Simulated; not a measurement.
# C2H8B2F2: one molecule under many settings, part 2 of 2

Gaussian basis; the settings change from run to run. Earlier steps stand in the parts before.

**7. B2PLYP/6-31++G****

Options: charge -1, multiplicity 2, a grid of angular degree 47.

The input, in.yaml:

```yaml
crystal:
  periodic: [false, false, false]
  atoms:
    - {symbol: C, position_ang: [-1.490381, 1.335354, -0.625704]}
    - {symbol: B, position_ang: [-0.827926, 0.787973, 0.673869]}
    - {symbol: F, position_ang: [0.721877, 0.820248, 0.597910]}
    - {symbol: B, position_ang: [0.824887, -0.720880, 0.748572]}
    - {symbol: C, position_ang: [1.492760, -1.388035, -0.490870]}
    - {symbol: F, position_ang: [-0.724585, -0.760478, 0.669418]}
    - {symbol: H, position_ang: [-2.564260, 1.127112, -0.619758]}
    - {symbol: H, position_ang: [-1.380793, 2.422494, -0.677710]}
    - {symbol: H, position_ang: [-1.065114, 0.906022, -1.536563]}
    - {symbol: H, position_ang: [-1.153909, 1.135961, 1.768757]}
    - {symbol: H, position_ang: [1.146171, -0.964156, 1.872732]}
    - {symbol: H, position_ang: [1.071415, -1.046491, -1.439900]}
    - {symbol: H, position_ang: [1.383244, -2.475269, -0.440735]}
    - {symbol: H, position_ang: [2.566633, -1.179877, -0.500018]}
basis:
  gaussian: {orbitals: "6-31++G**", final_grid: {core_spheres: 20, valence_spheres: 16, degree: 47}}
total_charge: -1
magnetization: {spin_polarized: true, initial_magnetization: 1}
hamiltonian: {xc: {name: B2PLYP}}
output: {forces: true}
```

Run with:

```
> dft run in.yaml --threads 2 --pin off --events-out ev --progress --plain --max-ram 22528MiB --backend cpu
```

What it wrote, shortened:

```text
Functional definition: B2PLYP
  name "B2PLYP"
  cite "Grimme, J. Chem. Phys. 124, 034108 (2006) doi:10.1063/1.2148954"
  cite "Becke, Phys. Rev. A 38, 3098 (1988) doi:10.1103/PhysRevA.38.3098"
  cite "Lee, Yang & Parr, Phys. Rev. B 37, 785 (1988) doi:10.1103/PhysRevB.37.785"
[...]
1422 factors; integrals over basis functions are off by at most 1.3e-3 eV
[...]
mean field -8977.30338243 eV, -329.9098142696 hartree, gradient 6.8e-6 eV, S^2 0.750098; 9 other end points of the search recorded, 0 dependent functions left out
6 core orbitals not correlated: weight in the atoms' cores, before any rotation towards them, 1.000 or more for the frozen orbitals, at most 0.000 for the correlated occupied ones
reference -8977.30353111 eV, -329.9098197332 hartree; 19, 18 occupied and 137, 138 virtual orbitals, 1422 factors
second order -27.93265450 eV of doubles, -0.00000000 eV of singles
[...]
Atom 4 at     1.492760    -1.388035    -0.490870 Å, force     0.004912    -0.004313    -0.010786 eV/Å
Atom 5 at    -0.724585    -0.760478     0.669418 Å, force    -0.350301    -0.380101     0.070279 eV/Å
Atom 6 at    -2.564260     1.127112    -0.619758 Å, force    -0.097612    -0.008224    -0.039311 eV/Å
Atom 7 at    -1.380793     2.422494    -0.677710 Å, force    -0.002105     0.095948    -0.043770 eV/Å
Atom 8 at    -1.065114     0.906022    -1.536563 Å, force    -0.011623     0.009761    -0.018268 eV/Å
Atom 9 at    -1.153909     1.135961     1.768757 Å, force     0.064393    -0.062910    -0.076669 eV/Å
Atom 10 at     1.146171    -0.964156     1.872732 Å, force    -0.064127     0.055331    -0.082529 eV/Å
Atom 11 at     1.071415    -1.046491    -1.439900 Å, force     0.011695    -0.011441    -0.017220 eV/Å
Atom 12 at     1.383244    -2.475269    -0.440735 Å, force     0.002274    -0.099675    -0.034560 eV/Å
Atom 13 at     2.566633    -1.179877    -0.500018 Å, force     0.097777     0.004516    -0.039478 eV/Å
Dipole moment:    -0.002182     0.048628     1.031541 e Å
```

It took 77 s on 2 threads of AMD EPYC 7R13, shared host; peak memory 1 GiB.

Largest force 0.662 eV/Å, ⟨S²⟩ 0.750.

**8. r2SCAN0/def2-TZVPP**

This run has density fitting with def2-universal-jkfit, high accuracy.

in.yaml, as its differences from that of step 7:

```diff
@@ -18,6 +18,5 @@
 basis:
-  gaussian: {orbitals: "6-31++G**", final_grid: {core_spheres: 20, valence_spheres: 16, degree: 47}}
-total_charge: -1
-magnetization: {spin_polarized: true, initial_magnetization: 1}
-hamiltonian: {xc: {name: B2PLYP}}
+  gaussian: {orbitals: def2-TZVPP, fitting: {mean_field: def2-universal-jkfit}}
+hamiltonian: {xc: {name: r2SCAN0}}
+accuracy: high
 output: {forces: true}
```

Run with:

```
> dft run in.yaml --threads 2 --pin off --events-out ev --progress --plain --max-ram 22528MiB --backend cuda --devices 0, --max-vram 18GiB
```

What it wrote, shortened:

```text
Functional definition: r2SCAN0
  name "r2SCAN0"
  cite "Bursch, Neugebauer, Ehlert & Grimme, J. Chem. Phys. 156, 134105 (2022) doi:10.1063/5.0086040"
  cite "Furness, Kaplan, Ning, Perdew & Sun, J. Phys. Chem. Lett. 11, 8208 (2020) doi:10.1021/acs.jpclett.0c02405"
  cite "Furness, Kaplan, Ning, Perdew & Sun, J. Phys. Chem. Lett. 11, 9248 (2020) doi:10.1021/acs.jpclett.0c03077"
  parent r2scan
[...]
598 factors; integrals over basis functions are off by at most 1.6e0 eV
[...]
mean field -8991.96765831 eV, -330.4487164682 hartree, gradient 4.0e-8 eV, S^2 0.000000; 0 other end points of the search recorded, 0 dependent functions left out
[...]
reference -8991.96765920 eV, -330.4487165010 hartree; 24, 24 occupied and 274, 274 virtual orbitals, 598 factors
Total energy: -8991.96765920 eV, -330.4487165010 hartree
[...]
Atom 4 at     1.492760    -1.388035    -0.490870 Å, force     0.032724    -0.031749    -0.055859 eV/Å
Atom 5 at    -0.724585    -0.760478     0.669418 Å, force     0.137746     0.150229    -0.018754 eV/Å
Atom 6 at    -2.564260     1.127112    -0.619758 Å, force     0.176222     0.031926    -0.002385 eV/Å
Atom 7 at    -1.380793     2.422494    -0.677710 Å, force    -0.015469    -0.178330     0.007198 eV/Å
Atom 8 at    -1.065114     0.906022    -1.536563 Å, force    -0.065814     0.066851     0.151239 eV/Å
Atom 9 at    -1.153909     1.135961     1.768757 Å, force     0.046433    -0.048889    -0.129466 eV/Å
Atom 10 at     1.146171    -0.964156     1.872732 Å, force    -0.045949     0.036409    -0.133697 eV/Å
Atom 11 at     1.071415    -1.046491    -1.439900 Å, force     0.065160    -0.052301     0.157135 eV/Å
Atom 12 at     1.383244    -2.475269    -0.440735 Å, force     0.015461     0.178183    -0.009591 eV/Å
Atom 13 at     2.566633    -1.179877    -0.500018 Å, force    -0.176221    -0.032051    -0.000094 eV/Å
Dipole moment:     0.000341    -0.007684    -0.162933 e Å
```

Run time: 5.5 s. Hardware: 1 × H100 (card shared with other runs) with 2 threads of AMD EPYC 7R13, shared host; peak host memory 0.94 GiB.

Largest force 0.205 eV/Å, dipole 0.78 D.

**9. MP2/def2-mTZVPP**

Set apart from the defaults: atoms shaken by 0.08 Å, relativity set to scalar, correlated electrons set to outside_noble_gas, high accuracy.

The input, in.yaml:

```yaml
crystal:
  periodic: [false, false, false]
  atoms:
    - {symbol: C, position_ang: [-1.286161, 1.331354, -0.459600]}
    - {symbol: B, position_ang: [-0.828210, 0.828584, 0.664054]}
    - {symbol: F, position_ang: [0.865202, 0.836990, 0.548176]}
    - {symbol: B, position_ang: [0.789912, -0.842297, 0.577732]}
    - {symbol: C, position_ang: [1.371682, -1.311804, -0.477585]}
    - {symbol: F, position_ang: [-0.795268, -0.695213, 0.682511]}
    - {symbol: H, position_ang: [-2.586375, 1.152339, -0.537523]}
    - {symbol: H, position_ang: [-1.418768, 2.499801, -0.664193]}
    - {symbol: H, position_ang: [-1.188428, 0.911238, -1.588241]}
    - {symbol: H, position_ang: [-1.147321, 1.255436, 1.774825]}
    - {symbol: H, position_ang: [1.000821, -0.957005, 1.927647]}
    - {symbol: H, position_ang: [0.902933, -1.119643, -1.446633]}
    - {symbol: H, position_ang: [1.336179, -2.533771, -0.387898]}
    - {symbol: H, position_ang: [2.656142, -1.236453, -0.314477]}
basis:
  gaussian: {orbitals: def2-mTZVPP}
hamiltonian: {xc: {name: HF}, pseudopotentials: {relativity: scalar}}
correlation: {method: mp2, electrons: outside_noble_gas}
accuracy: high
```

Run with:

```
> dft run in.yaml --threads 2 --pin off --events-out ev --progress --plain --max-ram 22528MiB --backend cpu
```

What it wrote:

```text
Functional definition: HF
  name "HF"
  cite "Fock, Z. Phys. 61, 126 (1930) doi:10.1007/BF01340294"
  parent pbe
  exchange = exact_x
  correlation = 0
3749 factors; integrals over basis functions are off by at most 1.7e-8 eV
mean field evaluation 1: about -8943.6632 eV, gradient 4.3e1 eV
mean field evaluation 2: about -8943.7358 eV, gradient 4.3e1 eV
mean field evaluation 4: about -8948.2510 eV, gradient 4.5e0 eV
mean field evaluation 8: about -8948.3227 eV, gradient 7.3e-2 eV
mean field evaluation 16: about -8948.3228 eV, gradient 4.4e-9 eV
mean field -8948.32277503 eV, -328.8447965913 hartree, gradient 4.4e-9 eV, S^2 0.000000; 0 other end points of the search recorded, 0 dependent functions left out
6 core orbitals not correlated: weight in the atoms' cores, before any rotation towards them, 1.000 or more for the frozen orbitals, at most 0.000 for the correlated occupied ones
reference -8948.32277503 eV, -328.8447965913 hartree; 18, 18 occupied and 140, 140 virtual orbitals, 3749 factors
second order -25.60872942 eV of doubles, -0.00000000 eV of singles
Total energy: -8973.93150445 eV, -329.7859000391 hartree
Relativity: scalar
```

Run time: 11 s. Hardware: 2 threads of AMD EPYC 7R13, shared host; peak memory 0.88 GiB.

**10. PBE0/def2-SVP**

Set apart from the defaults: D4 dispersion, relativity set to none.

The input, in.yaml:

```yaml
crystal:
  periodic: [false, false, false]
  atoms:
    - {symbol: C, position_ang: [-1.490381, 1.335354, -0.625704]}
    - {symbol: B, position_ang: [-0.827926, 0.787973, 0.673869]}
    - {symbol: F, position_ang: [0.721877, 0.820248, 0.597910]}
    - {symbol: B, position_ang: [0.824887, -0.720880, 0.748572]}
    - {symbol: C, position_ang: [1.492760, -1.388035, -0.490870]}
    - {symbol: F, position_ang: [-0.724585, -0.760478, 0.669418]}
    - {symbol: H, position_ang: [-2.564260, 1.127112, -0.619758]}
    - {symbol: H, position_ang: [-1.380793, 2.422494, -0.677710]}
    - {symbol: H, position_ang: [-1.065114, 0.906022, -1.536563]}
    - {symbol: H, position_ang: [-1.153909, 1.135961, 1.768757]}
    - {symbol: H, position_ang: [1.146171, -0.964156, 1.872732]}
    - {symbol: H, position_ang: [1.071415, -1.046491, -1.439900]}
    - {symbol: H, position_ang: [1.383244, -2.475269, -0.440735]}
    - {symbol: H, position_ang: [2.566633, -1.179877, -0.500018]}
basis:
  gaussian: {orbitals: def2-SVP}
hamiltonian: {xc: {name: PBE0}, dispersion: d4, pseudopotentials: {relativity: none}}
output: {forces: true}
```

Launched as before.

What it wrote, shortened:

```text
Functional definition: PBE0
  name "PBE0"
  cite "Adamo & Barone, J. Chem. Phys. 110, 6158 (1999) doi:10.1063/1.478522"
  cite "Perdew, Burke & Ernzerhof, Phys. Rev. Lett. 77, 3865 (1996) doi:10.1103/PhysRevLett.77.3865"
  parent pbe
[...]
1250 factors; integrals over basis functions are off by at most 1.1e-3 eV
[...]
mean field -8977.00805081 eV, -329.8989610326 hartree, gradient 1.7e-5 eV, S^2 0.000000; 0 other end points of the search recorded, 0 dependent functions left out
[...]
reference -8977.00808040 eV, -329.8989621200 hartree; 24, 24 occupied and 100, 100 virtual orbitals, 1250 factors
Total energy: -8977.21186124 eV, -329.9064509277 hartree
Atom 0 at    -1.490381     1.335354    -0.625704 Å, force     0.083627    -0.073473     0.083171 eV/Å
Atom 1 at    -0.827926     0.787973     0.673869 Å, force    -0.066473     0.054335    -0.163960 eV/Å
[...]
Atom 4 at     1.492760    -1.388035    -0.490870 Å, force    -0.084036     0.080926     0.075561 eV/Å
Atom 5 at    -0.724585    -0.760478     0.669418 Å, force    -0.091461    -0.100913    -0.017398 eV/Å
Atom 6 at    -2.564260     1.127112    -0.619758 Å, force    -0.266623    -0.056246     0.018301 eV/Å
Atom 7 at    -1.380793     2.422494    -0.677710 Å, force     0.032837     0.271160     0.003830 eV/Å
Atom 8 at    -1.065114     0.906022    -1.536563 Å, force     0.111130    -0.111236    -0.215412 eV/Å
Atom 9 at    -1.153909     1.135961     1.768757 Å, force    -0.090134     0.094999     0.287154 eV/Å
Atom 10 at     1.146171    -0.964156     1.872732 Å, force     0.088829    -0.067580     0.295192 eV/Å
Atom 11 at     1.071415    -1.046491    -1.439900 Å, force    -0.110205     0.090424    -0.225402 eV/Å
Atom 12 at     1.383244    -2.475269    -0.440735 Å, force    -0.032892    -0.269642     0.029180 eV/Å
Atom 13 at     2.566633    -1.179877    -0.500018 Å, force     0.266545     0.057792     0.014069 eV/Å
Dipole moment:     0.000383    -0.008610    -0.182565 e Å
```

Wall time 3.7 s (2 threads of AMD EPYC 7R13, shared host).

Largest force 0.316 eV/Å, dipole 0.88 D.

**11. All runs side by side**

```tsv
level	charge	multiplicity	geometry	functions	energy (eV)	time
B3LYP5/cc-pVTZ	0	1	relaxed	292	-8992.706	2.7 s
SVWN5/cc-pVTZ	0	1	shaken	292	-8922.108	2.5 s
HSE06/def2-mTZVPP	0	1	relaxed	164	-8986.638	18 s
RPBE/def2-SVP	0	1	relaxed	124	-8986.196	1.8 s
B97/def2-mTZVPP	0	1	scaled	164	-8993.627	2.4 s
B2PLYP/6-31++G**	-1	2	relaxed	162	-8984.845	77 s
r2SCAN0/def2-TZVPP	0	1	relaxed	298	-8991.968	5.5 s
MP2/def2-mTZVPP	0	1	shaken	164	-8973.932	11 s
PBE0/def2-SVP	0	1	relaxed	124	-8977.212	3.7 s
```

**12. What came out**

This closing draws on all 2 parts.

| quantity | value |
| --- | --- |
| runs | 9 |
| quickest | RPBE/def2-SVP, 1.8 s |
| slowest | B2PLYP/6-31++G**, 77 s |
| spread of total energies, same state and geometry | 15.5 eV |
| dipole, same state and geometry | 0.78 to 0.88 D |

**Reading.** Run time spans a factor of 42, from RPBE/def2-SVP to B2PLYP/6-31++G**. The jobs differ in tasks and options as well as level. Total energies at one charge and spin differ by 15 eV between levels, so only differences within one level mean anything. At the PBE0-D4/def2-TZVP geometry and in the same state, runs without warnings or point charges leave forces up to 0.32 eV/Å (PBE0/def2-SVP), against 12.3 eV/Å where the atoms were moved. At that geometry and state the dipole changes by 13 % between the lowest and highest value.
